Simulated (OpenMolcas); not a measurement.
# Re³⁺ among point charges: CASSCF and CASPT2 levels and susceptibility, part 2 of 2

How does a field of 4 point charges split the states of Re³⁺, and what χT follows?

OpenMolcas 26.06; ANO-RCC-VTZP, DKH2, active space 4 electrons in 5 orbitals (5d), orbitals: per spin and parity. Surroundings: 4 point charges of -1.5 e arranged as a tetrahedron (Td), 1.79 Å from the ion.

### 7 CASPT2: IPEA 0.25, imaginary shift 0.1 (closed shells correlated: 4f 5s 5p)

Contents of a.inp:

```
>>> COPY JOB001 $Project.JobIph
&CASPT2
Multistate=5 1 2 3 4 5
NoMult
Frozen=23
IPEA=0.25
Imaginary=0.1
MaxIter=60
WThr=0.0 0.3 0.05
PrWF=0.5
NoMix
>>> COPY JOB002 $Project.JobIph
&CASPT2
Multistate=45 1 2 3 4 5 6 7 8 9 10 11 12 13 14 15 16 17 18 19 20 21 22
23 24 25 26 27 28 29 30 31 32 33 34 35 36 37 38 39 40 41 42 43 44 45
NoMult
Frozen=23
IPEA=0.25
Imaginary=0.1
MaxIter=60
WThr=0.0 0.3 0.05
PrWF=0.5
NoMix
>>> COPY JOB003 $Project.JobIph
&CASPT2
Multistate=50 1 2 3 4 5 6 7 8 9 10 11 12 13 14 15 16 17 18 19 20 21 22
23 24 25 26 27 28 29 30 31 32 33 34 35 36 37 38 39 40 41 42 43 44 45 46
47 48 49 50
NoMult
Frozen=23
IPEA=0.25
Imaginary=0.1
MaxIter=60
WThr=0.0 0.3 0.05
PrWF=0.5
NoMix
```

The log of the run:

```text
Orbital specifications:
      -----------------------

      Symmetry species                           1
                                                 a
      Frozen orbitals                           23
      Inactive orbitals                         11
      Active orbitals                            5
      Secondary orbitals                        65
      Deleted orbitals                           0
      Number of basis functions                104
Type of calculation                        SS-CASPT2
      Fock operator                              state-specific
      IPEA shift                                 0.25
      Real shift                                 0.00
      Imaginary shift                            0.10
      The input orbitals will be transformed to quasi-canonical
Reference energy:      -16680.1894288161
      E2 (Non-variational):      -1.1376325226
      Shift correction:          -0.0001788702
      E2 (Variational):          -1.1378113928
      Total energy:          -16681.3272402089
      Residual norm:              0.0000005692
      Reference weight:           0.90648
      Contributions to the CASPT2 correlation energy
      Active & Virtual Only:         -0.0323629331
      One Inactive Excited:          -0.2125310864
      Two Inactive Excited:          -0.8927385032
Reference energy:      -16680.1894288161
      E2 (Non-variational):      -1.1376035508
      Shift correction:          -0.0001786887
      E2 (Variational):          -1.1377822396
      Total energy:          -16681.3272110556
      Residual norm:              0.0000005363
      Reference weight:           0.90650
      Contributions to the CASPT2 correlation energy
      Active & Virtual Only:         -0.0323526775
      One Inactive Excited:          -0.2125116427
      Two Inactive Excited:          -0.8927392306
::    CASPT2 Root  1     Total energy: -16681.32724021
::    CASPT2 Root  2     Total energy: -16681.32721106
::    CASPT2 Root  3     Total energy: -16681.32723315
::    CASPT2 Root  4     Total energy: -16681.30304640
::    CASPT2 Root  5     Total energy: -16681.30306451
Orbital specifications:
      -----------------------

      Symmetry species                           1
                                                 a
      Frozen orbitals                           23
      Inactive orbitals                         11
      Active orbitals                            5
      Secondary orbitals                        65
      Deleted orbitals                           0
      Number of basis functions                104
Type of calculation                        SS-CASPT2
      Fock operator                              state-specific
      IPEA shift                                 0.25
      Real shift                                 0.00
      Imaginary shift                            0.10
      The input orbitals will be transformed to quasi-canonical
Reference energy:      -16680.1336743847
      E2 (Non-variational):      -1.1431721877
      Shift correction:          -0.0002240528
      E2 (Variational):          -1.1433962404
      Total energy:          -16681.2770706252
      Residual norm:              0.0000005172
      Reference weight:           0.90384
      Contributions to the CASPT2 correlation energy
      Active & Virtual Only:         -0.0419038486
      One Inactive Excited:          -0.2067076669
      Two Inactive Excited:          -0.8945606722
Reference energy:      -16680.1336743847
      E2 (Non-variational):      -1.1433114103
      Shift correction:          -0.0002276627
      E2 (Variational):          -1.1435390731
      Total energy:          -16681.2772134578
      Residual norm:              0.0000005431
      Reference weight:           0.90369
      Contributions to the CASPT2 correlation energy
      Active & Virtual Only:         -0.0420022262
      One Inactive Excited:          -0.2067276836
      Two Inactive Excited:          -0.8945815006
::    CASPT2 Root  1     Total energy: -16681.27707063
::    CASPT2 Root  2     Total energy: -16681.27721346
::    CASPT2 Root  3     Total energy: -16681.27719388
::    CASPT2 Root  4     Total energy: -16681.26970419
::    CASPT2 Root  5     Total energy: -16681.26985468
::    CASPT2 Root  6     Total energy: -16681.27062369
::    CASPT2 Root  7     Total energy: -16681.26231178
::    CASPT2 Root  8     Total energy: -16681.26187505
::    CASPT2 Root  9     Total energy: -16681.26222756
::    CASPT2 Root 10     Total energy: -16681.25791754
::    CASPT2 Root 11     Total energy: -16681.25780819
::    CASPT2 Root 12     Total energy: -16681.25796458
::    CASPT2 Root 13     Total energy: -16681.25693973
::    CASPT2 Root 14     Total energy: -16681.25700532
::    CASPT2 Root 15     Total energy: -16681.25632900
::    CASPT2 Root 16     Total energy: -16681.25588583
::    CASPT2 Root 17     Total energy: -16681.25674144
::    CASPT2 Root 18     Total energy: -16681.24625586
::    CASPT2 Root 19     Total energy: -16681.24613150
::    CASPT2 Root 20     Total energy: -16681.24626274
::    CASPT2 Root 21     Total energy: -16681.23948209
::    CASPT2 Root 22     Total energy: -16681.23943748
::    CASPT2 Root 23     Total energy: -16681.23943809
::    CASPT2 Root 24     Total energy: -16681.23686048
::    CASPT2 Root 25     Total energy: -16681.23666082
::    CASPT2 Root 26     Total energy: -16681.23953172
::    CASPT2 Root 27     Total energy: -16681.22999007
::    CASPT2 Root 28     Total energy: -16681.22960926
::    CASPT2 Root 29     Total energy: -16681.22994763
::    CASPT2 Root 30     Total energy: -16681.22658296
Orbital specifications:
      -----------------------

      Symmetry species                           1
                                                 a
      Frozen orbitals                           23
      Inactive orbitals                         11
      Active orbitals                            5
      Secondary orbitals                        65
      Deleted orbitals                           0
      Number of basis functions                104
Type of calculation                        SS-CASPT2
      Fock operator                              state-specific
      IPEA shift                                 0.25
      Real shift                                 0.00
      Imaginary shift                            0.10
      The input orbitals will be transformed to quasi-canonical
Reference energy:      -16680.1215253307
      E2 (Non-variational):      -1.1409716797
      Shift correction:          -0.0001622984
      E2 (Variational):          -1.1411339781
      Total energy:          -16681.2626593088
      Residual norm:              0.0000001266
      Reference weight:           0.90693
      Contributions to the CASPT2 correlation energy
      Active & Virtual Only:         -0.0422146425
      One Inactive Excited:          -0.2041625369
      Two Inactive Excited:          -0.8945945002
Reference energy:      -16680.1024238162
      E2 (Non-variational):      -1.1474309363
      Shift correction:          -0.0002109735
      E2 (Variational):          -1.1476419098
      Total energy:          -16681.2500657261
      Residual norm:              0.0000002623
      Reference weight:           0.90328
      Contributions to the CASPT2 correlation energy
      Active & Virtual Only:         -0.0431473968
      One Inactive Excited:          -0.2099161143
      Two Inactive Excited:          -0.8943674252
::    CASPT2 Root  1     Total energy: -16681.26265931
::    CASPT2 Root  2     Total energy: -16681.25006573
::    CASPT2 Root  3     Total energy: -16681.24950287
::    CASPT2 Root  4     Total energy: -16681.25004852
::    CASPT2 Root  5     Total energy: -16681.23636255
::    CASPT2 Root  6     Total energy: -16681.23674795
::    CASPT2 Root  7     Total energy: -16681.23623965
::    CASPT2 Root  8     Total energy: -16681.22989324
::    CASPT2 Root  9     Total energy: -16681.23004492
::    CASPT2 Root 10     Total energy: -16681.22848683
::    CASPT2 Root 11     Total energy: -16681.22653000
::    CASPT2 Root 12     Total energy: -16681.22615080
::    CASPT2 Root 13     Total energy: -16681.22639878
::    CASPT2 Root 14     Total energy: -16681.21961999
::    CASPT2 Root 15     Total energy: -16681.21991808
::    CASPT2 Root 16     Total energy: -16681.22003716
::    CASPT2 Root 17     Total energy: -16681.21995454
::    CASPT2 Root 18     Total energy: -16681.21471137
::    CASPT2 Root 19     Total energy: -16681.21364790
::    CASPT2 Root 20     Total energy: -16681.21321250
::    CASPT2 Root 21     Total energy: -16681.20473111
::    CASPT2 Root 22     Total energy: -16681.20492933
::    CASPT2 Root 23     Total energy: -16681.21464113
::    CASPT2 Root 24     Total energy: -16681.21410643
::    CASPT2 Root 25     Total energy: -16681.21462684
::    CASPT2 Root 26     Total energy: -16681.19343579
::    CASPT2 Root 27     Total energy: -16681.20077249
::    CASPT2 Root 28     Total energy: -16681.20065412
::    CASPT2 Root 29     Total energy: -16681.19543623
::    CASPT2 Root 30     Total energy: -16681.19090811
```

This run took 3.2 min in all on 1 thread, shared host.

SS-CASPT2: lowest energy less the reference's lowest, -1.1378 hartree; reference weights 0.876 to 0.907.

States without spin-orbit coupling:

```
state  degeneracy  E (cm-1)  free-ion L (%)
  5T2           3         0         D (100)
   5E           2      5305         D (100)
  3T1           3     10989          H (57)
  3T2           3     12547          H (66)
  1A1           1     14171          G (49)
  3T1           3     14286          H (65)
  3T2           3     15216          G (71)
   3E           2     15419          H (53)
  3T1           3     15563          P (53)
  1T1           3     16978          I (65)
  3T2           3     17780          F (74)
  3A2           1     19247         F (100)
  3T1           3     19265          H (45)
   3E           2     19855          G (54)
  1T2           3     19923          I (92)
   1E           2     21346          G (65)
  3T2           3     21372          D (84)
  1A1           1     21671          I (49)
  3A1           1     22089         G (100)
  1T2           3     22138          I (56)
  3T1           3     23211          G (39)
  1T1           3     23540          G (65)
  1A2           1     23617          I (87)
  1T2           3     24750          D (51)
```

With spin-orbit coupling:

| E (cm-1) | Degeneracy | Label | 2S+1 |
| --- | --- | --- | --- |
| 0 | 1 | A1 | 5 |
| 2700 | 3 | T1 | 5 |
| 4700 | 3 | T2 | 5 |
| 5630 | 2 | E | 5 |
| 6630 | 3 | T1 | 5 |
| 7590 | 3 | T2 | 5 |
| 11040 | 1 | A2 | 5 |
| 11130 | 1 | A1 | 5 |
| 11190 | 2 | E | 5 |
| 11280 | 3 | T2 | 5 |
| 11350 | 3 | T1 | 5 |
| 12640 | 1 | A1 | 5 |
| 15460 | 2 | E | 3 |
| 15830 | 3 | T1 | 3 |
| 16160 | 3 | T2 | 3 |
| 17000 | 1 | A2 | 3 |
| 17730 | 3 | T1 | 3 |
| 18140 | 3 | T2 | 3 |
| 18220 | 1 | A1 | 3 |
| 18970 | 3 | T1 | 3 |
| 19790 | 2 | E | 3 |
| 19960 | 3 | T2 | 3 |
| 20580 | 2 | E | 3 |
| 20780 | 3 | T2 | 3 |

Powder χT (cm³ K/mol): 0.00 at 2 K, 0.00 at 5 K, 0.00 at 10 K, 0.01 at 20 K, 0.02 at 50 K, 0.04 at 100 K, 0.06 at 150 K, 0.08 at 200 K, 0.10 at 250 K, 0.13 at 300 K.

### 8 The methods side by side

A. CASSCF
B. SS-CASPT2, IPEA 0.25, imaginary shift 0.1 (closed shells correlated: 4f 5s 5p)

```
method  ground state  first state of that spin (cm-1)  first gap with spin-orbit (cm-1)  χT at 300 K
     A           5T2                          5E 5062                            2297.1         0.15
     B           5T2                          5E 5305                            2703.6         0.13
```

### 9 Outcome

What follows sums up all 2 parts.

| quantity | value |
| --- | --- |
| method | SS-CASPT2, IPEA 0.25, imaginary shift 0.1 (closed shells correlated: 4f 5s 5p) |
| spin-free ground state | 5T2, 3-fold in its orbital part |
| first state of the same spin within the active space | 5E at 5310 cm⁻¹ |
| lowest level | 1-fold A1 |
| next level | 2703.6 cm⁻¹ |
| χT at 300 K | 0.13 cm³ K/mol |
| effective moment at 300 K | 1.00 μB |

Cost by method:

```
                                                 method  time of its own steps  time with the reference
                                              A. CASSCF                   57 s                     57 s
B. SS-CASPT2, IPEA 0.25, imaginary shift 0.1, +4f 5s 5p                3.2 min                  4.1 min
```

Times are of one thread on a shared host.

In words: The spin-free ground state (5T2) comes to 100 % from free-ion D terms and keeps the highest spin of the shell. χT at 300 K is 0.13, against 3.01 cm³ K/mol for the spin alone, so spin-orbit coupling lowers it. An active space of the d shell alone favours high spin; real ions in strong fields can be low spin. CASPT2 does not keep the components of a term degenerate, and the means are used. The field of point charges can differ much from that of real complexes. Point charges carry no covalency, so the field is a model and not that of real ligands.
